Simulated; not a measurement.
# CH₅BrOSi: single points with varied inputs

Aim: run CH₅BrOSi under a spread of inputs, and see what each costs and gives.

Method: the settings change from run to run; program: unnamed code, Gaussian basis.

## Step 1: The molecule

The structure was relaxed beforehand with PBE0-D4 in a triple-zeta def2 set.

SMILES `O[SiH2]CBr`, 9 atoms, charge 0, spin multiplicity 1.

Atoms are counted from 1 here; the program's logs count them from 0.

Bond lengths: O1–Si2 1.649 Å, O1–H5 0.957 Å, Si2–C3 1.877 Å, Si2–H6 1.479 Å, Si2–H7 1.486 Å, C3–Br4 1.948 Å, C3–H8 1.089 Å, C3–H9 1.089 Å. Angles: Si2–O1–H5 118.3°, O1–Si2–C3 111.4°, O1–Si2–H6 106.7°, O1–Si2–H7 111.0°, C3–Si2–H6 108.5°, C3–Si2–H7 107.7°, H6–Si2–H7 111.5°, Si2–C3–Br4 106.1°, Si2–C3–H8 113.4°, Si2–C3–H9 114.0°, Br4–C3–H8 106.9°, Br4–C3–H9 106.7°, H8–C3–H9 109.2°.

Geometry (Å):

```xyz
9
CH5BrOSi
O    -0.5435    1.8285   -0.3581
Si    0.2425    0.5951    0.4027
C    -0.2932   -1.0748   -0.2654
Br    0.6707   -2.4089    0.7768
H    -0.1858    2.1530   -1.1847
H    -0.1318    0.6699    1.8312
H     1.7130    0.7056    0.2193
H    -1.3553   -1.2742   -0.1301
H    -0.0281   -1.2405   -1.3089
```

## Step 2: rPW86-PBE/cc-pVDZ

This run has atoms shaken by 0.03 Å, a grid of angular degree 11, D3(BJ) dispersion.

The input, in.yaml:

```yaml
crystal:
  periodic: [false, false, false]
  atoms:
    - {symbol: O, position_ang: [-0.557555, 1.842394, -0.373720]}
    - {symbol: Si, position_ang: [0.258376, 0.642685, 0.385577]}
    - {symbol: C, position_ang: [-0.317211, -1.051926, -0.282462]}
    - {symbol: Br, position_ang: [0.653754, -2.425150, 0.765998]}
    - {symbol: H, position_ang: [-0.146460, 2.088543, -1.141376]}
    - {symbol: H, position_ang: [-0.128950, 0.677350, 1.851198]}
    - {symbol: H, position_ang: [1.730480, 0.654928, 0.207214]}
    - {symbol: H, position_ang: [-1.307969, -1.253522, -0.172334]}
    - {symbol: H, position_ang: [-0.028779, -1.247724, -1.263821]}
basis:
  gaussian: {orbitals: cc-pVDZ, final_grid: {core_spheres: 5, valence_spheres: 4, degree: 11}}
hamiltonian: {xc: {name: rPW86-PBE}, dispersion: d3bj}
output: {forces: true}
```

Launch:

```bash
$ dft run in.yaml --threads 4 --pin off --events-out ev --progress --plain --max-ram 10444MiB
```

Log (excerpt; [...] marks lines left out):

```text
Functional definition: rPW86-PBE
  name "rPW86-PBE"
  cite "Murray, Lee & Langreth, J. Chem. Theory Comput. 5, 2754 (2009) doi:10.1021/ct900365q"
  cite "Perdew, Burke & Ernzerhof, Phys. Rev. Lett. 77, 3865 (1996) doi:10.1103/PhysRevLett.77.3865"
  parent pbe
[...]
1203 factors; their error is unknown
[...]
mean field -81126.28626696 eV, -2981.3360309390 hartree, gradient 7.4e-6 eV, S^2 0.000000; 0 other end points of the search recorded, 0 dependent functions left out
[...]
reference -81126.28632132 eV, -2981.3360329366 hartree; 34, 34 occupied and 64, 64 virtual orbitals, 1203 factors
Total energy: -81126.48849227 eV, -2981.3434625819 hartree
Atom 0 at    -0.557555     1.842394    -0.373720 Å, force    -2.500152     0.564111     2.532958 eV/Å
Atom 1 at     0.258376     0.642685     0.385577 Å, force     0.310330    -2.198864     1.563613 eV/Å
Atom 2 at    -0.317211    -1.051926    -0.282462 Å, force     2.398815     0.893984     1.102893 eV/Å
Atom 3 at     0.653754    -2.425150     0.765998 Å, force     0.250235    -0.288469     0.412079 eV/Å
Atom 4 at    -0.146460     2.088543    -1.141376 Å, force     1.643243     1.411192    -3.715303 eV/Å
Atom 5 at    -0.128950     0.677350     1.851198 Å, force     0.103285     0.107545    -0.267573 eV/Å
Atom 6 at     1.730480     0.654928     0.207214 Å, force     0.409330     0.228270    -0.086835 eV/Å
Atom 7 at    -1.307969    -1.253522    -0.172334 Å, force    -3.460890    -0.528184     0.694170 eV/Å
Atom 8 at    -0.028779    -1.247724    -1.263821 Å, force     0.845804    -0.189585    -2.236002 eV/Å
Dipole moment:     0.000490     0.246905    -0.425185 e Å
```

It took 0.65 s on 4 threads of Intel Xeon 6975P-C, shared host.

Largest force 4.301 eV/Å, dipole 2.36 D.

## Step 3: PBE-QIDH/def2-mTZVPP

Set apart from the defaults: charge -1, multiplicity 2, atoms shaken by 0.03 Å, a grid of angular degree 47.

The input, in.yaml:

```yaml
crystal:
  periodic: [false, false, false]
  atoms:
    - {symbol: O, position_ang: [-0.558532, 1.829295, -0.323855]}
    - {symbol: Si, position_ang: [0.239088, 0.604842, 0.399393]}
    - {symbol: C, position_ang: [-0.306681, -1.050927, -0.247680]}
    - {symbol: Br, position_ang: [0.709088, -2.371507, 0.775475]}
    - {symbol: H, position_ang: [-0.248938, 2.177531, -1.191384]}
    - {symbol: H, position_ang: [-0.192144, 0.646879, 1.865061]}
    - {symbol: H, position_ang: [1.738181, 0.704009, 0.209753]}
    - {symbol: H, position_ang: [-1.330494, -1.292842, -0.196068]}
    - {symbol: H, position_ang: [-0.059760, -1.190533, -1.283521]}
basis:
  gaussian: {orbitals: def2-mTZVPP, final_grid: {core_spheres: 20, valence_spheres: 16, degree: 47}}
total_charge: -1
magnetization: {spin_polarized: true, initial_magnetization: 1}
hamiltonian: {xc: {name: PBE-QIDH}}
output: {forces: true}
```

Launched as before.

Log (excerpt; [...] marks lines left out):

```text
Functional definition: PBE-QIDH
  name "PBE-QIDH"
  cite "Brémond, Sancho-García, Pérez-Jiménez & Adamo, J. Chem. Phys. 141, 031101 (2014) doi:10.1063/1.4890314"
  cite "Perdew, Burke & Ernzerhof, Phys. Rev. Lett. 77, 3865 (1996) doi:10.1103/PhysRevLett.77.3865"
[...]
1205 factors; integrals over basis functions are off by at most 1.5e-3 eV
[...]
mean field -81055.71853467 eV, -2978.7427146099 hartree, gradient 9.8e-6 eV, S^2 0.755947; 2 other end points of the search recorded, 0 dependent functions left out
16 core orbitals not correlated: weight in the atoms' cores, before any rotation towards them, 1.000 or more for the frozen orbitals, at most 0.000 for the correlated occupied ones
reference -81055.71854715 eV, -2978.7427150684 hartree; 19, 18 occupied and 96, 97 virtual orbitals, 1205 factors
second order -21.96584130 eV of doubles, -0.00000000 eV of singles
[...]
Total energy: -81063.04049425 eV, -2979.0117916613 hartree
Atom 0 at    -0.558532     1.829295    -0.323855 Å, force    -0.281721     2.439219    -1.061946 eV/Å
Atom 1 at     0.239088     0.604842     0.399393 Å, force    -0.395039    -1.789634    -0.113036 eV/Å
Atom 2 at    -0.306681    -1.050927    -0.247680 Å, force    -0.655825     3.670507    -1.962568 eV/Å
Atom 3 at     0.709088    -2.371507     0.775475 Å, force     2.389765    -3.862344     2.465601 eV/Å
Atom 4 at    -0.248938     2.177531    -1.191384 Å, force    -0.191981    -0.698790     1.041376 eV/Å
Atom 5 at    -0.192144     0.646879     1.865061 Å, force     0.406439     0.240707    -0.705574 eV/Å
Atom 6 at     1.738181     0.704009     0.209753 Å, force    -0.518454     0.109685     0.206056 eV/Å
Atom 7 at    -1.330494    -1.292842    -0.196068 Å, force    -1.252080    -0.080303     0.559345 eV/Å
Atom 8 at    -0.059760    -1.190533    -1.283521 Å, force     0.498895    -0.029047    -0.429253 eV/Å
Dipole moment:     0.033813     0.030279    -0.260424 e Å
```

Wall time 15 s (4 threads of Intel Xeon 6975P-C, shared host); peak memory 0.87 GiB.

Largest force 5.168 eV/Å, ⟨S²⟩ 0.756.

## Step 4: rPW86-PBE/def2-SVPD

Set apart from the defaults: coordinates scaled by 1.12, density fitting with cc-pVTZ-jkfit, rVV10 dispersion.

The input, in.yaml:

```yaml
crystal:
  periodic: [false, false, false]
  atoms:
    - {symbol: O, position_ang: [-0.608673, 2.047866, -0.401058]}
    - {symbol: Si, position_ang: [0.271569, 0.666485, 0.451007]}
    - {symbol: C, position_ang: [-0.328393, -1.203797, -0.297220]}
    - {symbol: Br, position_ang: [0.751202, -2.698010, 0.870034]}
    - {symbol: H, position_ang: [-0.208078, 2.411317, -1.326894]}
    - {symbol: H, position_ang: [-0.147628, 0.750311, 2.050906]}
    - {symbol: H, position_ang: [1.918605, 0.790286, 0.245576]}
    - {symbol: H, position_ang: [-1.517909, -1.427049, -0.145680]}
    - {symbol: H, position_ang: [-0.031463, -1.389376, -1.465935]}
basis:
  gaussian: {orbitals: def2-SVPD, fitting: {mean_field: cc-pVTZ-jkfit}}
hamiltonian: {xc: {name: rPW86-PBE}, dispersion: rvv10}
```

Same command.

Log (excerpt; [...] marks lines left out):

```text
Functional definition: rPW86-PBE+rVV10
  name "rPW86-PBE+rVV10"
  cite "Murray, Lee & Langreth, J. Chem. Theory Comput. 5, 2754 (2009) doi:10.1021/ct900365q"
  cite "Perdew, Burke & Ernzerhof, Phys. Rev. Lett. 77, 3865 (1996) doi:10.1103/PhysRevLett.77.3865"
  cite "Vydrov & Van Voorhis, J. Chem. Phys. 133, 244103 (2010) doi:10.1063/1.3521275"
  cite "Sabatini, Gorni & de Gironcoli, Phys. Rev. B 87, 041108(R) (2013) doi:10.1103/PhysRevB.87.041108"
  parent "pbe"
[...]
636 factors; integrals over basis functions are off by at most 2.5e-1 eV
[...]
mean field -81106.18844286 eV, -2980.5974495261 hartree, gradient 3.0e-5 eV, S^2 0.000000; 0 other end points of the search recorded, 0 dependent functions left out
reference -81106.18858364 eV, -2980.5974546996 hartree; 34, 34 occupied and 114, 114 virtual orbitals, 636 factors
Total energy: -81106.18858364 eV, -2980.5974546996 hartree
```

Run time: 3.2 s. Hardware: 4 threads of Intel Xeon 6975P-C, shared host.

## Step 5: RPBE/cc-pVTZ-DK

Set apart from the defaults: coordinates scaled by 1.25, high accuracy, the search for lower states set to light.

The input, in.yaml:

```yaml
crystal:
  periodic: [false, false, false]
  atoms:
    - {symbol: O, position_ang: [-0.679322, 2.285564, -0.447610]}
    - {symbol: Si, position_ang: [0.303090, 0.743845, 0.503356]}
    - {symbol: C, position_ang: [-0.366510, -1.343524, -0.331719]}
    - {symbol: Br, position_ang: [0.838395, -3.011172, 0.971020]}
    - {symbol: H, position_ang: [-0.232230, 2.691202, -1.480908]}
    - {symbol: H, position_ang: [-0.164763, 0.837401, 2.288958]}
    - {symbol: H, position_ang: [2.141300, 0.882016, 0.274080]}
    - {symbol: H, position_ang: [-1.694095, -1.592688, -0.162589]}
    - {symbol: H, position_ang: [-0.035115, -1.550643, -1.636088]}
basis:
  gaussian: {orbitals: cc-pVTZ-DK}
hamiltonian: {xc: {name: RPBE}}
accuracy: high
scf: {lower_state_search: light}
output: {forces: true}
```

Same command.

Log (excerpt; [...] marks lines left out):

```text
Functional definition: RPBE
  name "RPBE"
  cite "Hammer, Hansen & Nørskov, Phys. Rev. B 59, 7413 (1999) doi:10.1103/PhysRevB.59.7413"
  cite "Perdew, Burke & Ernzerhof, Phys. Rev. Lett. 77, 3865 (1996) doi:10.1103/PhysRevLett.77.3865"
[...]
3537 factors; integrals over basis functions are off by at most 1.7e-8 eV
[...]
mean field -81974.85607198 eV, -3012.5203960923 hartree, gradient 3.1e-8 eV, S^2 0.000000; 0 other end points of the search recorded, 0 dependent functions left out
[...]
reference -81974.85607629 eV, -3012.5203962506 hartree; 34, 34 occupied and 173, 173 virtual orbitals, 3537 factors
Total energy: -81974.85607629 eV, -3012.5203962506 hartree
Relativity: scalar
Atom 0 at    -0.679322     2.285564    -0.447610 Å, force     3.037796    -0.842998    -2.303321 eV/Å
Atom 1 at     0.303090     0.743845     0.503356 Å, force    -0.067448     0.678838    -0.606610 eV/Å
Atom 2 at    -0.366510    -1.343524    -0.331719 Å, force    -1.290218    -0.195570    -1.392051 eV/Å
Atom 3 at     0.838395    -3.011172     0.971020 Å, force    -1.297928     1.780631    -1.400973 eV/Å
Atom 4 at    -0.232230     2.691202    -1.480908 Å, force    -1.465813    -2.218786     4.518611 eV/Å
Atom 5 at    -0.164763     0.837401     2.288958 Å, force     0.621872    -0.062391    -2.854340 eV/Å
Atom 6 at     2.141300     0.882016     0.274080 Å, force    -2.810801    -0.215923     0.334923 eV/Å
Atom 7 at    -1.694095    -1.592688    -0.162589 Å, force     4.150422     0.594340    -0.382601 eV/Å
Atom 8 at    -0.035115    -1.550643    -1.636088 Å, force    -0.877881     0.481859     4.086362 eV/Å
Dipole moment:    -0.022694     0.333205    -0.369308 e Å
```

Run time: 8 s. Hardware: 4 threads of Intel Xeon 6975P-C, shared host; peak memory 0.95 GiB.

Largest force 5.243 eV/Å, dipole 2.39 D.

## Step 6: r2SCAN0/pcseg-2

Options: density fitting with def2-universal-jkfit, a point charge of 0.50 e beside it, D3(BJ) with three-body dispersion.

The input, in.yaml:

```yaml
crystal:
  periodic: [false, false, false]
  atoms:
    - {symbol: O, position_ang: [-0.543458, 1.828451, -0.358088]}
    - {symbol: Si, position_ang: [0.242472, 0.595076, 0.402684]}
    - {symbol: C, position_ang: [-0.293208, -1.074819, -0.265375]}
    - {symbol: Br, position_ang: [0.670716, -2.408938, 0.776816]}
    - {symbol: H, position_ang: [-0.185784, 2.152962, -1.184726]}
    - {symbol: H, position_ang: [-0.131811, 0.669921, 1.831166]}
    - {symbol: H, position_ang: [1.713040, 0.705613, 0.219264]}
    - {symbol: H, position_ang: [-1.355276, -1.274151, -0.130071]}
    - {symbol: H, position_ang: [-0.028092, -1.240515, -1.308870]}
basis:
  gaussian: {orbitals: pcseg-2, fitting: {mean_field: def2-universal-jkfit}, point_charges: [{charge: 0.50, position_ang: [4.856, 0.318, -0.887]}]}
hamiltonian: {xc: {name: r2SCAN0}, dispersion: d3bjatm}
```

The command is unchanged.

Log (excerpt; [...] marks lines left out):

```text
Functional definition: r2SCAN0
  name "r2SCAN0"
  cite "Bursch, Neugebauer, Ehlert & Grimme, J. Chem. Phys. 156, 134105 (2022) doi:10.1063/5.0086040"
  cite "Furness, Kaplan, Ning, Perdew & Sun, J. Phys. Chem. Lett. 11, 8208 (2020) doi:10.1021/acs.jpclett.0c02405"
  cite "Furness, Kaplan, Ning, Perdew & Sun, J. Phys. Chem. Lett. 11, 9248 (2020) doi:10.1021/acs.jpclett.0c03077"
  parent r2scan
[...]
636 factors; integrals over basis functions are off by at most 1.2e0 eV
[...]
mean field -81090.20150504 eV, -2980.0099403977 hartree, gradient 3.0e-5 eV, S^2 0.000000; 0 other end points of the search recorded, 0 dependent functions left out
reference -81090.20151600 eV, -2980.0099408002 hartree; 34, 34 occupied and 173, 173 virtual orbitals, 636 factors
Total energy: -81090.26627929 eV, -2980.0123208074 hartree
```

Wall time 2.5 s (4 threads of Intel Xeon 6975P-C, shared host).

(Part 1 of 2 ends here.)
